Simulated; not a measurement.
# S⁺ in [Ne] 3s2 3p3: an all-electron calculation

Wanted: eigenvalues, radial structure and energy terms of the sulfur ion S+.

Method: scalar-relativistic Kohn-Sham, r2SCAN, spin-polarised, spherical densities, finite nucleus; open shells are filled with parallel spins first. Code: a radial shooting solver on a logarithmic mesh, Libxc functionals.

## Step 1: What is computed

```
element            : sulfur (Z = 16)
charge             : +1
electrons          : 15
configuration      : [Ne] 3s2 3p3
nuclear rms radius : 3.2611 fm
```

Outer shells as boxes (Hund's rule):

S⁺
```
[Ne] core
3s [↑↓]
3p [↑ ][↑ ][↑ ]
```

## Step 2: The calculation

Settings of this run:

```text
Z 16
configuration [Ne] 3s2 3p3 4s0 3d0 4p0 4f0
relativity scalar-relativistic
functional r2scan,r2scan
spin polarised
nucleus finite rms 3.2611 fm
c 137.035999084
```

**Question.** What will this run give?

As calculated:

| quantity | value |
| --- | --- |
| total energy | -398.85288 hartree |
| exchange-correlation share of it | 6.37 % |
| −T/E | 1.0039 |
| highest occupied level | 3p up, -18.461 eV |
| most extended occupied level | 3p up, <r> = 1.87 bohr |
| radius at density 0.001 e/bohr³ | 3.66 bohr |
| maxima of the radial density | 3 |
| ionisation energy, NIST | 23.338 (exp.) eV |

The radial density shows 3 maxima for 3 occupied principal shells. −T/E is 1.004: with relativity the kinetic term as defined here no longer equals −E. The top level binds by 18.461 eV, 79 % of the NIST ionisation energy of 23.338 eV; the potential of a semilocal functional falls off too fast, so its top eigenvalue is too shallow. Open shells are spherical and high-spin; term and fine-structure splittings are not resolved.

**Sources of the measured values.**

From NIST: ionisation energy of S⁺ 23.3379 eV.

Run time: the run behind this needed 0.14 s of wall time on one thread (processor not recorded).
